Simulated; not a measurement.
# YScO3: one candidate of a structure search

Aim: relax a trial structure of YScO3 and see where it ends.

Program: an electronic-structure code. Level of theory: DFT PBE, scalar-relativistic, plane waves, PAW. These are calculated values, not measurements.

2 further runs of the same task are left out: 1 that didn't finish, 1 set aside as unsound or not needed.

**1. Starting point**

Symmetry: P3m1, No. 156, trigonal system. The conventional cell has a = 3.688 Å, b = 3.688 Å, c = 5.892 Å, α = 90.00°, β = 90.00°, γ = 120.00°. Y (site symmetry 3m) is surrounded by 7 O at 2.22 to 2.59 Å. Sc (site symmetry 3m) is surrounded by 7 O at 2.22 to 2.59 Å. Around O (site symmetry 3m) lie 3 Y at 2.22 Å and 1 Sc at 2.34 Å. O (site symmetry 3m) is surrounded by 3 Sc at 2.22 Å and 1 Y at 2.34 Å. O (site symmetry 3m) is surrounded by 3 Y at 2.59 Å and 3 Sc at 2.59 Å.

Structure file:

```
Y Sc O
1.0
     3.68769    0.00000    0.00000
    -1.84385    3.19364    0.00000
     0.00000    0.00000    5.89223
Y Sc O
1 1 3
Direct
  0.33333 0.66667 0.24907
  0.66667 0.33333 0.75093
  0.66667 0.33333 0.35326
  0.33333 0.66667 0.64674
  0.00000 0.00000 0.00000
```


**2. The guess as it stands, on a coarse mesh**

Input file input.yaml:

```yaml
crystal:
  lattice:
    - [3.68769235, 0.0, 0.0]
    - [-1.84384617, 3.19363525, 0.0]
    - [0.0, 0.0, 5.89223421]
  atoms:
    - { symbol: "Y", position: [0.33333333, 0.66666667, 0.24907267] }
    - { symbol: Sc, position: [0.66666667, 0.33333333, 0.75092733] }
    - { symbol: O, position: [0.66666667, 0.33333333, 0.35326445] }
    - { symbol: O, position: [0.33333333, 0.66666667, 0.64673555] }
    - { symbol: O, position: [0.0, 0.0, 0.0] }
basis:
  ecutwfc: 420
kpoints:
  mp_grid: { grid: [6, 6, 4] }
hamiltonian:
  xc: pbe
scf:
  occupations: { method: gaussian, width: 0.1 }
  lower_state_search: "off"
output:
  forces: true
  stress: true
  eigenvalues: true
```

On the command line:

```console
> dft run input.yaml --threads 1 --pin off --max-ram 2560MiB --backend cpu --events-out ev --progress --plain --runs-dir out
```

The program printed (excerpt; [...] marks lines left out):

```text
Warning: RAYON_NUM_THREADS=1 ignored (pool sized by the plan → 1); use --threads N
[...]
Pseudopotentials: kind: paw
Pseudopotential: Y, paw, valence charge 11, recommended cutoff 420 eV (normal), Y.paw
Pseudopotential: Sc, paw, valence charge 11, recommended cutoff 420 eV (normal), Sc.paw
Pseudopotential: O, paw, valence charge 6, recommended cutoff 420 eV (normal), O.paw
Functional definition: PBE
[...]
Crystal: 5 atoms, lattice volume = 69.394 Å³
Basis set: ecut = 420 eV, 1387 PW (Γ), exchange–correlation on 50×50×80 points (8 copies of the dense FFT grid, shifted against one another)
Bands: 25, of which v1, the nominal top of the filled ones, is band 20 counted from 1 (19 counted from 0)
Symmetry: 6 space group operations
[...]
SCF converged after 7 iterations
Free energy (F): -7696.021974 eV
[...]
E sigma→0 (E₀):  -7696.021974 eV
Fermi energy:    9.896136 eV
[...]
--- Forces (eV/Å), atoms counted from 1 ---
  atom   1  Y     -0.00000000    -0.00000000    -0.00046554
  atom   2  Sc     0.00000000     0.00000000    -1.40234444
  atom   3  O      0.00000000     0.00000000     0.67606922
  atom   4  O     -0.00000000    -0.00000000     1.15365162
  atom   5  O      0.00000000     0.00000000    -0.42693837
[...]
--- Stress (GPa, compression-positive) ---
      -15.509870      -0.000000       0.000000
       -0.000000     -15.509870      -0.000000
        0.000000      -0.000000     -10.248929
  P = ⅓ Tr σ = -13.7562 GPa (-137.562 kbar)
--- Band table (eV; the first three rows and the last of 24) ---
[... band rows left out ...]
[...]
```

It took 4.5 s on 1 thread of AMD EPYC 7R43 (Zen 3), shared host; peak memory 0.42 GiB.

The probe gives pressure -13.8 GPa, largest force 1.40 eV/Å, gap on this mesh 3.22 eV. A cheap, loose relaxation comes first.

**3. Coarse relaxation**

Edit input.yaml of step 2 so:

```diff
@@ -24 +24,6 @@
   eigenvalues: true
+relax:
+  adjacent_minimum: "off"
+  f_tol: 0.04
+  max_steps: 70
+  cell: { stress_tol: 0.4 }
```

On the command line:

```console
> dft run input.yaml --threads 1 --pin off --max-ram 2560MiB --backend cpu --events-out ev --progress --plain --runs-dir out
```

The program printed:

```text
Warning: RAYON_NUM_THREADS=1 ignored (pool sized by the plan → 1); use --threads N
Engine: dft, x86_64-unknown-linux-gnu
[... 5 set-up lines as earlier in the session ...]
  parameter kappa = 0.804
  parameter beta = 0.06672455060314922
  exchange = pbe_x(kappa = kappa, mu = beta*pi^2/3)
  correlation = pbe_c(beta = beta)
Crystal: 5 atoms, lattice volume = 69.394 Å³
Basis set: ecut = 420 eV, 1387 PW (Γ), exchange–correlation on 50×50×80 points (8 copies of the dense FFT grid, shifted against one another)
Bands: 25, of which v1, the nominal top of the filled ones, is band 20 counted from 1 (19 counted from 0)
[... 1 set-up line as earlier in the session ...]
Space group: P3m1 (ITA 156), of the structure as read, at distance tolerance 4.1e-5 Å
k-points: 24 of 144 (time reversal used)
Non-local potential: Y, projectors of the file, l = 0: 3, l = 1: 2, l = 2: 2, l = 3: 1
Non-local potential: Sc, projectors of the file, l = 0: 3, l = 1: 2, l = 2: 3, l = 3: 1
Non-local potential: O, projectors of the file, l = 0: 2, l = 1: 2, l = 2: 1
PAW form: soft (Blöchl's): semilocal exchange-correlation on the pseudo side does not see the compensation charge
PAW one-centre angular grid: Y, 590 points (default); XC on 64 Gauss nodes
PAW one-centre angular grid: Sc, 590 points (default); XC on 64 Gauss nodes
PAW one-centre angular grid: O, 110 points (default); XC on 64 Gauss nodes
Initial density: superposition of atomic densities (neutral atoms: chi_scale 0, normalization atom), corrected by the library's trained network
Initial wavefunctions: pseudopotential atomic-orbital guess
Functional: x = pbe(κ = 0.804, μ = 0.2195149727645171), c = pbe(β = 0.06672455060314922)
SCF iter   1: F=—  HF=-7696.021346 eV  |F-HF|=—  |Δ(HF+E_count)|=         —  Δρ=1.82e-3  dr2=1.57e-3  ethr=1.77e-3  ⟨swp⟩=4.0  Hψ=2501  notcnv=0
preconditioner: auto → Resta (q_TF=auto, 2.489 Å⁻¹)  ε∞=4.8  [insulator: Δε(μ)=3.237 eV  Ē_g=12.607 eV  σ=0.100 eV  W_gap=1.00  n_scr=22 (ndim 8)  ℏωp=24.4 eV  f_vac=0.019  D(μ)=0.00/eV (n_scr^D=0)  ε∞_Penn≈4.8]
SCF iter   2: F=—  HF=-7696.021638 eV  |F-HF|=—  |Δ(HF+E_count)|=   2.92e-4  Δρ=1.05e-3  dr2=3.68e-4  ethr=3.91e-6  ⟨swp⟩=2.1  Hψ=1105  notcnv=0
SCF iter   3: F=—  HF=-7696.021909 eV  |F-HF|=—  |Δ(HF+E_count)|=   2.71e-4  Δρ=5.02e-4  dr2=1.27e-4  ethr=9.21e-7  ⟨swp⟩=2.0  Hψ=795  notcnv=0
SCF iter   4: F=—  HF=-7696.022016 eV  |F-HF|=—  |Δ(HF+E_count)|=   1.07e-4  Δρ=1.49e-4  dr2=1.38e-5  ethr=3.17e-7  ⟨swp⟩=2.3  Hψ=883  notcnv=0
SCF iter   5: F=—  HF=-7696.021972 eV  |F-HF|=—  |Δ(HF+E_count)|=   4.39e-5  Δρ=6.75e-5  dr2=2.42e-6  ethr=3.46e-8  ⟨swp⟩=2.0  Hψ=959  notcnv=0
SCF iter   6: F=—  HF=-7696.021974 eV  |F-HF|=—  |Δ(HF+E_count)|=   1.43e-6  Δρ=1.75e-5  dr2=2.05e-7  ethr=6.06e-9  ⟨swp⟩=2.0  Hψ=792  notcnv=0
SCF iter   7: F=-7696.021974 eV  HF=-7696.021974 eV  |F-HF|=3.36e-8  |Δ(HF+E_count)|=   2.40e-7  Δρ=1.14e-5  dr2=8.10e-8  ethr=2.50e-10  ⟨swp⟩=7.0  Hψ=2295  notcnv=0
SCF 1 converged in 7 iterations: F = -7696.021974 eV  dr2 = 8.10e-8
relax step   1: F+E_penalty+E_count = -7696.02197407 eV  Δ(F+E_penalty+E_count) = +0.000e0 eV  max|allowed force component| = 1.402e0 eV/Å  Δτ_max = 0.0000 Å  P = -13.756 GPa  Ω = 69.394 Å³  (7 SCF iters, dr2 threshold 1.00e-7 eV, accepted)
Crystal: 5 atoms, lattice volume = 60.226 Å³
Basis set: ecut = 420 eV, 1165 PW (Γ), exchange–correlation on 50×50×80 points (8 copies of the dense FFT grid, shifted against one another)
Initial density: handed on by an earlier stage of this run
Initial wavefunctions: those handed on with the density
iter 1 solved again at ethr=2.66e-4 eV; its pass at ethr=3.10e-3 eV (dr2=1.06e-1 eV) is discarded
SCF iter   1: F=—  HF=-7696.442218 eV  |F-HF|=—  |Δ(HF+E_count)|=         —  Δρ=1.46e-2  dr2=1.06e-1  ethr=2.66e-4  ⟨swp⟩=1.0  Hψ=3336  notcnv=0
preconditioner: auto → Resta (q_TF=auto, 2.548 Å⁻¹)  ε∞=4.0  [insulator: Δε(μ)=3.767 eV  Ē_g=16.678 eV  σ=0.100 eV  W_gap=1.00  n_scr=22 (ndim 8)  ℏωp=28.7 eV  f_vac=0.002  D(μ)=0.00/eV (n_scr^D=0)  ε∞_Penn≈4.0]
SCF iter   2: F=—  HF=-7696.421265 eV  |F-HF|=—  |Δ(HF+E_count)|=   2.10e-2  Δρ=5.99e-3  dr2=2.31e-2  ethr=2.66e-4  ⟨swp⟩=2.1  Hψ=974  notcnv=0
SCF iter   3: F=—  HF=-7696.419991 eV  |F-HF|=—  |Δ(HF+E_count)|=   1.27e-3  Δρ=3.26e-3  dr2=6.35e-3  ethr=5.78e-5  ⟨swp⟩=2.0  Hψ=912  notcnv=0
SCF iter   4: F=—  HF=-7696.420181 eV  |F-HF|=—  |Δ(HF+E_count)|=   1.89e-4  Δρ=1.03e-3  dr2=6.70e-4  ethr=1.59e-5  ⟨swp⟩=2.0  Hψ=851  notcnv=0
SCF iter   5: F=—  HF=-7696.420570 eV  |F-HF|=—  |Δ(HF+E_count)|=   3.89e-4  Δρ=7.07e-4  dr2=2.45e-4  ethr=1.67e-6  ⟨swp⟩=2.0  Hψ=859  notcnv=0
SCF iter   6: F=—  HF=-7696.420652 eV  |F-HF|=—  |Δ(HF+E_count)|=   8.16e-5  Δρ=1.89e-4  dr2=2.01e-5  ethr=6.12e-7  ⟨swp⟩=2.0  Hψ=852  notcnv=0
SCF iter   7: F=—  HF=-7696.420673 eV  |F-HF|=—  |Δ(HF+E_count)|=   2.19e-5  Δρ=4.96e-5  dr2=1.39e-6  ethr=5.01e-8  ⟨swp⟩=2.0  Hψ=831  notcnv=0
SCF iter   8: F=—  HF=-7696.420676 eV  |F-HF|=—  |Δ(HF+E_count)|=   2.14e-6  Δρ=4.44e-5  dr2=9.97e-7  ethr=1.25e-9  ⟨swp⟩=7.1  Hψ=2698  notcnv=0
SCF iter   9: F=-7696.420675 eV  HF=-7696.420675 eV  |F-HF|=2.05e-8  |Δ(HF+E_count)|=   1.11e-7  Δρ=7.80e-6  dr2=3.22e-8  ethr=1.25e-9  ⟨swp⟩=2.4  Hψ=2064  notcnv=0
SCF 2 converged in 9 iterations: F = -7696.420675 eV  dr2 = 3.22e-8
relax step   2: F+E_penalty+E_count = -7696.42067543 eV  Δ(F+E_penalty+E_count) = -3.987e-1 eV  max|allowed force component| = 1.061e0 eV/Å  Δτ_max = 0.1342 Å  P = +5.368 GPa  Ω = 60.226 Å³  energy of the carried Pulay correction = +3.179e-2 eV  (9 SCF iters, dr2 threshold 5.00e-7 eV, accepted)
Crystal: 5 atoms, lattice volume = 62.643 Å³
Basis set: ecut = 420 eV, 1237 PW (Γ), exchange–correlation on 50×50×80 points (8 copies of the dense FFT grid, shifted against one another)
iter 1 solved again at ethr=7.84e-5 eV; its pass at ethr=3.10e-3 eV (dr2=3.13e-2 eV) is discarded
SCF iter   1: F=—  HF=-7696.531368 eV  |F-HF|=—  |Δ(HF+E_count)|=         —  Δρ=7.28e-3  dr2=3.12e-2  ethr=7.84e-5  ⟨swp⟩=1.0  Hψ=3703  notcnv=0
preconditioner: auto → Resta (q_TF=auto, 2.532 Å⁻¹)  ε∞=3.9  [insulator: Δε(μ)=3.551 eV  Ē_g=16.563 eV  σ=0.100 eV  W_gap=1.00  n_scr=22 (ndim 8)  ℏωp=28.1 eV  f_vac=0.015  D(μ)=0.00/eV (n_scr^D=0)  ε∞_Penn≈3.9]
SCF iter   2: F=—  HF=-7696.526637 eV  |F-HF|=—  |Δ(HF+E_count)|=   4.73e-3  Δρ=3.57e-3  dr2=6.74e-3  ethr=7.80e-5  ⟨swp⟩=2.3  Hψ=808  notcnv=0
SCF iter   3: F=—  HF=-7696.526374 eV  |F-HF|=—  |Δ(HF+E_count)|=   2.64e-4  Δρ=2.09e-3  dr2=2.51e-3  ethr=1.69e-5  ⟨swp⟩=2.0  Hψ=841  notcnv=0
SCF iter   4: F=—  HF=-7696.526016 eV  |F-HF|=—  |Δ(HF+E_count)|=   3.58e-4  Δρ=4.57e-4  dr2=1.05e-4  ethr=6.28e-6  ⟨swp⟩=2.0  Hψ=827  notcnv=0
SCF iter   5: F=—  HF=-7696.526096 eV  |F-HF|=—  |Δ(HF+E_count)|=   8.02e-5  Δρ=1.44e-4  dr2=1.15e-5  ethr=2.64e-7  ⟨swp⟩=2.3  Hψ=976  notcnv=0
SCF iter   6: F=—  HF=-7696.526102 eV  |F-HF|=—  |Δ(HF+E_count)|=   5.25e-6  Δρ=9.68e-5  dr2=4.80e-6  ethr=2.87e-8  ⟨swp⟩=2.0  Hψ=886  notcnv=0
SCF iter   7: F=-7696.526102 eV  HF=-7696.526102 eV  |F-HF|=1.94e-7  |Δ(HF+E_count)|=   5.49e-7  Δρ=1.96e-5  dr2=2.33e-7  ethr=1.25e-9  ⟨swp⟩=3.9  Hψ=2415  notcnv=0
the search or the solves at the SCF's close seem to have found levels that the self-consistency loop had missed (the run counts 2). By its estimate they hold under 1e-12 electrons; where the run keeps them, the occupations were computed again with them
SCF 3 converged in 7 iterations: F = -7696.526102 eV  dr2 = 2.33e-7
relax step   3: F+E_penalty+E_count = -7696.52610230 eV  Δ(F+E_penalty+E_count) = -1.054e-1 eV  max|allowed force component| = 7.519e-1 eV/Å  Δτ_max = 0.0939 Å  P = +0.380 GPa  Ω = 62.643 Å³  energy of the carried Pulay correction = +2.298e-2 eV  (7 SCF iters, dr2 threshold 5.00e-7 eV, accepted)
[... 12 lines left out ...]
relax step   4: F+E_penalty+E_count = -7696.58796600 eV  Δ(F+E_penalty+E_count) = -6.186e-2 eV  max|allowed force component| = 2.221e-1 eV/Å  Δτ_max = 0.1070 Å  P = -0.685 GPa  Ω = 63.107 Å³  energy of the carried Pulay correction = +2.132e-2 eV  (7 SCF iters, dr2 threshold 5.00e-7 eV, accepted)
[... 10 lines left out ...]
relax step   5: F+E_penalty+E_count = -7696.58769870 eV  Δ(F+E_penalty+E_count) = +2.673e-4 eV  max|allowed force component| = 2.463e-1 eV/Å  Δτ_max = 0.0394 Å  P = -0.172 GPa  Ω = 63.234 Å³  energy of the carried Pulay correction = +2.087e-2 eV  (6 SCF iters, dr2 threshold 5.00e-7 eV, accepted)
[... 10 lines left out ...]
relax step   6: F+E_penalty+E_count = -7696.59230469 eV  Δ(F+E_penalty+E_count) = -4.606e-3 eV  max|allowed force component| = 1.179e-1 eV/Å  Δτ_max = 0.0278 Å  P = +0.662 GPa  Ω = 62.843 Å³  energy of the carried Pulay correction = +2.226e-2 eV  (5 SCF iters, dr2 threshold 5.00e-7 eV, accepted)
[... 9 lines left out ...]
relax step   7: F+E_penalty+E_count = -7696.59323568 eV  Δ(F+E_penalty+E_count) = -9.310e-4 eV  max|allowed force component| = 3.158e-2 eV/Å  Δτ_max = 0.0096 Å  P = +0.074 GPa  Ω = 63.056 Å³  energy of the carried Pulay correction = +2.151e-2 eV  (5 SCF iters, dr2 threshold 5.00e-7 eV, accepted)
Basis set: ecut = 420 eV, 1237 PW (Γ), exchange–correlation on 48×48×80 points (8 copies of the dense FFT grid, shifted against one another)
Initial wavefunctions: pseudopotential atomic-orbital guess (no wavefunctions were taken with the density)
iter 1 solved again at ethr=9.07e-8 eV; its pass at ethr=3.10e-3 eV (dr2=3.63e-5 eV) is discarded
SCF iter   1: F=—  HF=-7696.581500 eV  |F-HF|=—  |Δ(HF+E_count)|=         —  Δρ=5.48e-4  dr2=2.61e-5  ethr=9.07e-8  ⟨swp⟩=3.0  Hψ=4012  notcnv=0
preconditioner: auto → Resta (q_TF=auto, 2.529 Å⁻¹)  ε∞=3.9  [insulator: Δε(μ)=3.596 eV  Ē_g=16.597 eV  σ=0.100 eV  W_gap=1.00  n_scr=22 (ndim 8)  ℏωp=28.1 eV  f_vac=0.014  D(μ)=0.00/eV (n_scr^D=0)  ε∞_Penn≈3.9]
SCF iter   2: F=—  HF=-7696.581325 eV  |F-HF|=—  |Δ(HF+E_count)|=   1.75e-4  Δρ=2.71e-4  dr2=9.57e-6  ethr=6.52e-8  ⟨swp⟩=2.0  Hψ=888  notcnv=0
SCF iter   3: F=—  HF=-7696.581339 eV  |F-HF|=—  |Δ(HF+E_count)|=   1.41e-5  Δρ=1.19e-4  dr2=1.15e-6  ethr=2.39e-8  ⟨swp⟩=2.0  Hψ=807  notcnv=0
SCF iter   4: F=—  HF=-7696.581342 eV  |F-HF|=—  |Δ(HF+E_count)|=   2.95e-6  Δρ=1.18e-5  dr2=5.85e-8  ethr=2.88e-9  ⟨swp⟩=2.0  Hψ=888  notcnv=0
SCF iter   5: F=—  HF=-7696.581342 eV  |F-HF|=—  |Δ(HF+E_count)|=  8.98e-10  Δρ=4.51e-6  dr2=7.10e-9  ethr=1.46e-10  ⟨swp⟩=2.0  Hψ=867  notcnv=0
SCF iter   6: F=-7696.581342 eV  HF=-7696.581342 eV  |F-HF|=3.51e-10  |Δ(HF+E_count)|=   2.83e-9  Δρ=1.25e-6  dr2=6.96e-10  ethr=8.00e-12  ⟨swp⟩=4.0  Hψ=1866  notcnv=0
SCF 8 converged in 6 iterations: F = -7696.581342 eV  dr2 = 6.96e-10
relax step   8: F+E_penalty+E_count = -7696.58134188 eV  Δ(F+E_penalty+E_count) = +1.189e-2 eV  max|allowed force component| = 3.168e-2 eV/Å  Δτ_max = 0.0000 Å  P = -0.324 GPa  Ω = 63.056 Å³  stress off target by 3.47e-1 GPa  SCF on the basis re-selected at this cell (its energy is not comparable with the rows above)  (6 SCF iters)
basis re-selected at this cell: Δ(F+E_penalty+E_count) = +1.189e-2 eV, ΔP = -0.398 GPa vs the last step (what re-selecting the basis moved, of the pressure what is left beyond the Pulay correction that the steps carried, after the strain that the cell walked since its last selection, with what the two solves' SCF thresholds leave and, on support functions, any second-order correction that the steps lacked; it is no measure of the basis error at this ecutwfc). The dense FFT grid was sized anew with the basis: this SCF ran on 24×24×40 points, the steps before it on 25×25×40, so part of this shift can come from that change (see relax.cell in the input reference). This SCF's stress stands 3.47e-1 GPa from its target on what of the cell is left free (relax.cell.stress_tol is 4.00e-1 GPa) and its largest allowed force component is 3.17e-2 eV/Å (relax.f_tol is 4.00e-2 eV/Å): within both
SCF converged after 6 iterations
Free energy (F): -7696.581342 eV
Harris-Foulkes:  -7696.581342 eV  (|F-HF|=3.51e-10)
Internal energy: -7696.581342 eV  (E = F + TS)
E sigma→0 (E₀):  -7696.581342 eV
Fermi energy:    11.291397 eV
--- Per-component energies (eV) ---
  E_band       = -206.320910
  E_kinetic    = 1097.426240
  E_local      = -2142.739668  (includes V_loc(G=0)·N_el)
  E_nonlocal   = 271.759672
  E_hartree    = 729.381683
  E_xc         = -504.213803
  E_vxc        = -617.557082  (∫ρ·V_xc dr)
  E_paw        = -4253.483930  (= ΣΔE_a)
  E_vpaw       = -273.980728  (= ΣTr[D̂ρ^β])
  E_aug_tail   = 0.007383  (compensation charges beyond the density's cutoff)
  E_ewald      = -2894.718918
  E_smearing   = -0.000000  (= −TS)
  E_closure    = -0.000000  (closes the sum)
  Σ components = -7696.581342   (vs F -7696.581342, Δ=0.00e0)
--- Forces (eV/Å), atoms counted from 1 ---
  atom   1  Y      0.00000000     0.00000000     0.01932331
  atom   2  Sc    -0.00000000    -0.00000000    -0.03167901
  atom   3  O     -0.00000000     0.00000000     0.02119864
  atom   4  O      0.00000000     0.00000000    -0.01011279
  atom   5  O     -0.00000000    -0.00000000     0.00126014
  max |Σ_I F_I| component: 9.70e-6 eV/Å
--- Stress (GPa, compression-positive) ---
       -0.311983       0.000000       0.000000
        0.000000      -0.311983      -0.000000
        0.000000      -0.000000      -0.346784
  P = ⅓ Tr σ = -0.3236 GPa (-3.236 kbar)
--- Band table (eV; the first three rows and the last of 24) ---
  k-point 0: bands = ["-38.2596", "-30.4440", "-17.0017", "-16.7888", "-16.7888", "-10.9374", "-10.2543", "-10.2543", "-7.3449", "-6.5514", "-5.5749", "6.2548", "6.6083", "6.6083", "6.6420", "6.6420", "7.1229", "8.8392", "8.8392", "9.4942", "13.7106", "13.8952", "13.8952", "14.7855", "15.7685"]
  k-point 1: bands = ["-38.2596", "-30.4442", "-16.9987", "-16.7888", "-16.7888", "-10.9736", "-10.2544", "-10.2544", "-7.1880", "-6.6234", "-5.6172", "5.9636", "6.3158", "6.3158", "6.9666", "6.9666", "7.5275", "8.8245", "8.8245", "9.0854", "13.9610", "13.9743", "13.9743", "15.2780", "15.6156"]
  k-point 2: bands = ["-38.2596", "-30.4443", "-16.9956", "-16.7887", "-16.7887", "-11.0086", "-10.2544", "-10.2544", "-6.8790", "-6.8484", "-5.6599", "5.7662", "6.1963", "6.1963", "7.1182", "7.1182", "8.0038", "8.5499", "8.8113", "8.8113", "14.0493", "14.0493", "14.1228", "15.4862", "15.4862"]
  k-point 23: bands = ["-38.2365", "-30.3617", "-17.0690", "-16.9599", "-16.9166", "-11.3110", "-10.8780", "-10.5248", "-6.3065", "-5.9362", "-5.8855", "5.9154", "6.1531", "6.3996", "7.5005", "7.7217", "8.0596", "8.2613", "8.5859", "8.8316", "13.2818", "14.5339", "15.0164", "15.1891", "15.4594"]
--- Relaxed structure (7 steps of the walk, 7 accepted, 1 SCFs on fresh bases) ---
  F+E_penalty+E_count = -7696.58134188 eV   max|allowed force component| = 3.168e-2 eV/Å   (the final SCF, on the basis selected at the relaxed cell)
  cell:  # Å, volume = 63.0564 Å³
    - [3.5406070719957863, -2.7716120648220173e-9, 2.003754009910664e-26]
    - [-1.7703035335976067, 3.0662556705529953, -1.0018758174138101e-26]
    - [3.201618008874233e-26, 2.731597002784995e-32, 5.80821608842673]
  atoms:
    - { symbol: Y, position: [0.33333333333333326, 0.6666666666666666, 0.22550365565100242] }
    - { symbol: Sc, position: [0.6666666666666666, 0.3333333333333333, 0.7282005837055192] }
    - { symbol: O, position: [0.6666666666666666, 0.3333333333333333, 0.36998760430936073] }
    - { symbol: O, position: [0.33333333333333326, 0.6666666666666666, 0.6711889940095992] }
    - { symbol: O, position: [-8.208322199473826e-28, 6.031291363662927e-33, 0.005119162324518876] }
```

It took 41 s on 1 thread of AMD EPYC 7R43 (Zen 3), shared host; peak memory 0.45 GiB.

Relaxation path:

```
step  energy from step 1 (eV/cell)  largest force component (eV/Å)  pressure (GPa)  volume (Å³)
   1                        0.0000                          1.4023          -13.76        69.39
   2                       -0.3987                          1.0613            5.37        60.23
   3                       -0.5041                          0.7519            0.38        62.64
   4                       -0.5660                          0.2221           -0.68        63.11
   5                       -0.5657                          0.2463           -0.17        63.23
   6                       -0.5703                          0.1179            0.66        62.84
   7                       -0.5713                          0.0316            0.07        63.06
   8                       -0.5594                          0.0317           -0.32        63.06
```

Step 1 is the start. Step 8 repeats the geometry before it on a plane-wave basis chosen anew for that cell, so its energy need not be comparable with the rows above.

|  | before | after | change |
| --- | --- | --- | --- |
| a (Å) | 3.688 | 3.541 | -4.0 % |
| b (Å) | 3.688 | 3.541 | -4.0 % |
| c (Å) | 5.892 | 5.808 | -1.4 % |
| volume (Å³/atom) | 13.88 | 12.61 | -9.1 % |
| shortest distance (Å) | 2.216 | 2.071 | -6.5 % |
| space group (0.01 Å) | P3m1 | P3m1 | same |

The run keeps the 6 symmetry operations of the start, so it could not have lowered the symmetry.

(Continued in part 2 of 3.)
